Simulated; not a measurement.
**Nudged elastic band run: SiH$_{2}$W$_{8}$C$_{8}$**

input.yaml

```yaml
crystal:
  lattice:
    - [5.72508, 0.0, 0.0]
    - [-2.86254, 4.958065, 0.0]
    - [0.0, 0.0, 17.210665]
  atoms:
    - { symbol: W, position: [0.0, 0.0, 0.0581035] }
    - { symbol: C, position: [0.3355037, 0.16776382, 0.13482362] }
    - { symbol: W, position: [0.00329259, 0.0016729, 0.22205932] }
    - { symbol: C, position: [0.3336392, 0.16683244, 0.29061189] }
    - { symbol: W, position: [0.0, 0.5, 0.0581035] }
    - { symbol: C, position: [0.33237121, 0.66618174, 0.13612533] }
    - { symbol: W, position: [-0.00125135, 0.49938217, 0.22632244] }
    - { symbol: C, position: [0.33622964, 0.66815425, 0.29249249] }
    - { symbol: W, position: [0.5, 0.0, 0.0581035] }
    - { symbol: C, position: [0.83325482, 0.16767486, 0.13566436] }
    - { symbol: W, position: [0.5019559, 0.00046923, 0.22524906] }
    - { symbol: C, position: [0.84097677, 0.166027, 0.29806091] }
    - { symbol: W, position: [0.5, 0.5, 0.0581035] }
    - { symbol: C, position: [0.83326043, 0.66559686, 0.1356735] }
    - { symbol: W, position: [0.50196608, 0.50152177, 0.22525046] }
    - { symbol: C, position: [0.84099659, 0.67499499, 0.29807062] }
    - { symbol: Si, position: [-0.13514778, -0.06752225, 0.37098148] }
    - { symbol: H, position: [-0.39219922, -0.19602798, 0.41711276] }
    - { symbol: H, position: [0.1144045, 0.05740291, 0.41983507] }
basis:
  ecutwfc: 420.0
kpoints:
  mp_grid: { grid: [5, 5, 1] }
hamiltonian:
  xc: pbe
  dispersion: d3bj
  pseudopotentials: { kind: paw, paw: { folder: soft_1 } }
scf:
  occupations: { method: gaussian, width: 0.05 }
  lower_state_search: "off"
neb:
  images: 5
  f_tol: 0.05
  initial_path: idpp
  max_iterations: 33
  optimiser: fire
  spring: 1.0
  constraints: [{ sites: [0, 4, 8, 12] }]
  final_atoms:
    - { symbol: W, position: [0.0, 0.0, 0.05810351] }
    - { symbol: C, position: [0.33390084, 0.16620001, 0.13581186] }
    - { symbol: W, position: [-0.00161847, 0.00161715, 0.21808185] }
    - { symbol: C, position: [0.32438549, 0.15634786, 0.30000313] }
    - { symbol: W, position: [-1.0e-08, 0.49999997, 0.05810351] }
    - { symbol: C, position: [0.33420947, 0.66579959, 0.13675199] }
    - { symbol: W, position: [0.00103067, 0.5010577, 0.22493257] }
    - { symbol: C, position: [0.33341825, 0.66656932, 0.29194339] }
    - { symbol: W, position: [0.5, 0.0, 0.05810351] }
    - { symbol: C, position: [0.83100024, 0.16898163, 0.13550803] }
    - { symbol: W, position: [0.4989393, -0.00103807, 0.22493768] }
    - { symbol: C, position: [0.83860536, 0.1614031, 0.30305167] }
    - { symbol: W, position: [0.49999999, 0.49999997, 0.05810351] }
    - { symbol: C, position: [0.83382084, 0.66610222, 0.13580644] }
    - { symbol: W, position: [0.50249726, 0.4975247, 0.22784138] }
    - { symbol: C, position: [0.84369177, 0.67564243, 0.2999983] }
    - { symbol: Si, position: [0.02013104, -0.02017841, 0.36004732] }
    - { symbol: H, position: [-0.21355174, 0.21350773, 0.35911389] }
    - { symbol: H, position: [-0.00805629, 0.00772027, 0.44509827] }
  order_check: true
```

Command:

```bash
$ dft run input.yaml --threads 4 --pin off --max-ram 10240MiB --backend cpu --events-out ev --progress --plain --runs-dir out
```

Output, in part (warnings, iteration lines):

```
NEB end point (image 0): max|allowed force component| = 6.005e-3 eV/Å (the criterion of neb.relax_end_points is 1.000e-2)
NEB end point (image 6): max|allowed force component| = 7.648e-3 eV/Å (the criterion of neb.relax_end_points is 1.000e-2)
NEB iter   1: max|band force component| = 3.583e0 eV/Å  barrier→ = 1.4291 eV  barrier← = 2.9372 eV  Δτ_max = 0.0559 Å  (94 SCF iters)
NEB iter   2: max|band force component| = 2.820e0 eV/Å  barrier→ = 1.3189 eV  barrier← = 2.8270 eV  Δτ_max = 0.0994 Å  (45 SCF iters)
NEB iter   3: max|band force component| = 1.542e0 eV/Å  barrier→ = 1.1519 eV  barrier← = 2.6600 eV  Δτ_max = 0.1055 Å  (47 SCF iters)
NEB iter   4: max|band force component| = 3.481e0 eV/Å  barrier→ = 0.9751 eV  barrier← = 2.4832 eV  Δτ_max = 0.0136 Å  (46 SCF iters)
NEB iter   5: max|band force component| = 2.893e0 eV/Å  barrier→ = 0.9642 eV  barrier← = 2.4723 eV  Δτ_max = 0.0248 Å  (32 SCF iters)
NEB iter   6: max|band force component| = 1.792e0 eV/Å  barrier→ = 0.9435 eV  barrier← = 2.4516 eV  Δτ_max = 0.0315 Å  (37 SCF iters)
NEB iter   7: max|band force component| = 1.051e0 eV/Å  barrier→ = 0.9148 eV  barrier← = 2.4229 eV  Δτ_max = 0.0314 Å  (38 SCF iters)
NEB iter   8: max|band force component| = 1.207e0 eV/Å  barrier→ = 0.8799 eV  barrier← = 2.3880 eV  Δτ_max = 0.0047 Å  (38 SCF iters)
NEB iter   9: max|band force component| = 1.088e0 eV/Å  barrier→ = 0.8732 eV  barrier← = 2.3813 eV  Δτ_max = 0.0091 Å  (27 SCF iters)
NEB iter  10: max|band force component| = 8.811e-1 eV/Å  barrier→ = 0.8604 eV  barrier← = 2.3685 eV  Δτ_max = 0.0135 Å  (32 SCF iters)
NEB iter  11: max|band force component| = 8.277e-1 eV/Å  barrier→ = 0.8423 eV  barrier← = 2.3504 eV  Δτ_max = 0.0176 Å  (33 SCF iters)
NEB iter  12: max|band force component| = 7.549e-1 eV/Å  barrier→ = 0.8203 eV  barrier← = 2.3284 eV  Δτ_max = 0.0212 Å  (33 SCF iters)
NEB iter  13: max|band force component| = 9.762e-1 eV/Å  barrier→ = 0.7962 eV  barrier← = 2.3042 eV  Δτ_max = 0.0240 Å  (33 SCF iters)
NEB iter  14: max|band force component| = 9.869e-1 eV/Å  barrier→ = 0.7721 eV  barrier← = 2.2801 eV  Δτ_max = 0.0289 Å  (34 SCF iters)
NEB iter  15: max|band force component| = 6.512e-1 eV/Å  barrier→ = 0.7473 eV  barrier← = 2.2554 eV  Δτ_max = 0.0339 Å  (36 SCF iters)
NEB iter  16: max|band force component| = 6.837e-1 eV/Å  barrier→ = 0.7233 eV  barrier← = 2.2314 eV  CI = image 3  Δτ_max = 0.0379 Å  (35 SCF iters)
NEB iter  17: max|band force component| = 6.093e-1 eV/Å  barrier→ = 0.7050 eV  barrier← = 2.2130 eV  CI = image 3  Δτ_max = 0.0398 Å  (37 SCF iters)
NEB iter  18: max|band force component| = 4.957e-1 eV/Å  barrier→ = 0.6908 eV  barrier← = 2.1989 eV  CI = image 3  Δτ_max = 0.0394 Å  (38 SCF iters)
NEB iter  19: max|band force component| = 3.642e-1 eV/Å  barrier→ = 0.6777 eV  barrier← = 2.1858 eV  CI = image 3  Δτ_max = 0.0051 Å  (39 SCF iters)
NEB iter  20: max|band force component| = 3.585e-1 eV/Å  barrier→ = 0.6759 eV  barrier← = 2.1839 eV  CI = image 3  Δτ_max = 0.0097 Å  (28 SCF iters)
NEB iter  21: max|band force component| = 3.435e-1 eV/Å  barrier→ = 0.6731 eV  barrier← = 2.1811 eV  CI = image 3  Δτ_max = 0.0135 Å  (32 SCF iters)
NEB iter  22: max|band force component| = 3.142e-1 eV/Å  barrier→ = 0.6704 eV  barrier← = 2.1785 eV  CI = image 3  Δτ_max = 0.0162 Å  (33 SCF iters)
NEB iter  23: max|band force component| = 2.674e-1 eV/Å  barrier→ = 0.6680 eV  barrier← = 2.1761 eV  CI = image 3  Δτ_max = 0.0179 Å  (33 SCF iters)
NEB iter  24: max|band force component| = 2.577e-1 eV/Å  barrier→ = 0.6649 eV  barrier← = 2.1730 eV  CI = image 3  Δτ_max = 0.0190 Å  (36 SCF iters)
NEB iter  25: max|band force component| = 3.074e-1 eV/Å  barrier→ = 0.6597 eV  barrier← = 2.1678 eV  CI = image 3  Δτ_max = 0.0221 Å  (37 SCF iters)
NEB iter  26: max|band force component| = 3.105e-1 eV/Å  barrier→ = 0.6508 eV  barrier← = 2.1589 eV  CI = image 3  Δτ_max = 0.0261 Å  (37 SCF iters)
NEB iter  27: max|band force component| = 2.626e-1 eV/Å  barrier→ = 0.6386 eV  barrier← = 2.1467 eV  CI = image 3  Δτ_max = 0.0304 Å  (37 SCF iters)
NEB iter  28: max|band force component| = 2.433e-1 eV/Å  barrier→ = 0.6258 eV  barrier← = 2.1339 eV  CI = image 3  Δτ_max = 0.0347 Å  (37 SCF iters)
NEB iter  29: max|band force component| = 2.862e-1 eV/Å  barrier→ = 0.6155 eV  barrier← = 2.1236 eV  CI = image 3  Δτ_max = 0.0393 Å  (37 SCF iters)
NEB iter  30: max|band force component| = 2.525e-1 eV/Å  barrier→ = 0.6082 eV  barrier← = 2.1163 eV  CI = image 3  Δτ_max = 0.0432 Å  (38 SCF iters)
NEB iter  31: max|band force component| = 1.459e-1 eV/Å  barrier→ = 0.6019 eV  barrier← = 2.1100 eV  CI = image 3  Δτ_max = 0.0460 Å  (40 SCF iters)
NEB iter  32: max|band force component| = 1.765e-1 eV/Å  barrier→ = 0.5948 eV  barrier← = 2.1028 eV  CI = image 3  Δτ_max = 0.0504 Å  (40 SCF iters)
NEB iter  33: max|band force component| = 1.935e-1 eV/Å  barrier→ = 0.5867 eV  barrier← = 2.0948 eV  CI = image 3  Δτ_max = 0.0115 Å  (39 SCF iters)
Error: NEB band did not converge after 33 iterations: max|band force component| = 1.93e-1 eV/Å (threshold 5.0e-2); raise `neb.max_iterations` in a new run, which can start from the last band evaluated (`neb.initial_path`, with `crystal.atoms` and `neb.final_atoms` set to its first and last images), …
```

The run ended unconverged. The band didn't meet its force threshold, so its energies are provisional: the largest band force was still 0.19 eV/Å, and over the last iterations the top moved between 0.59 and 0.60 eV. Limits of this set-up: coarse k mesh, thin slab, slab without dipole correction, a typed lattice constant that wasn't relaxed here.

Final band (atoms are numbered from 1 in the order of the input):

| image | path coordinate (Å) | energy (eV) | Si17–H18 (Å) | C4–Si17 (Å) | C12–H18 (Å) |
| --- | --- | --- | --- | --- | --- |
| 0 | 0.00 | 0.00 | 1.50 | 2.70 | 2.74 |
| 1 | 0.38 | 0.08 | 1.49 | 2.57 | 2.54 |
| 2 | 0.79 | 0.34 | 1.50 | 2.34 | 2.29 |
| 3 | 1.29 | 0.59 | 1.56 | 2.03 | 1.93 |
| 4 | 1.94 | -0.64 | 1.84 | 1.85 | 1.23 |
| 5 | 2.62 | -1.38 | 2.22 | 1.82 | 1.11 |
| 6 | 3.26 | -1.51 | 2.32 | 1.83 | 1.09 |

Time of the run: 72 min on 4 threads of Arm Neoverse V1 (shared host), peak memory 3.8 GiB.
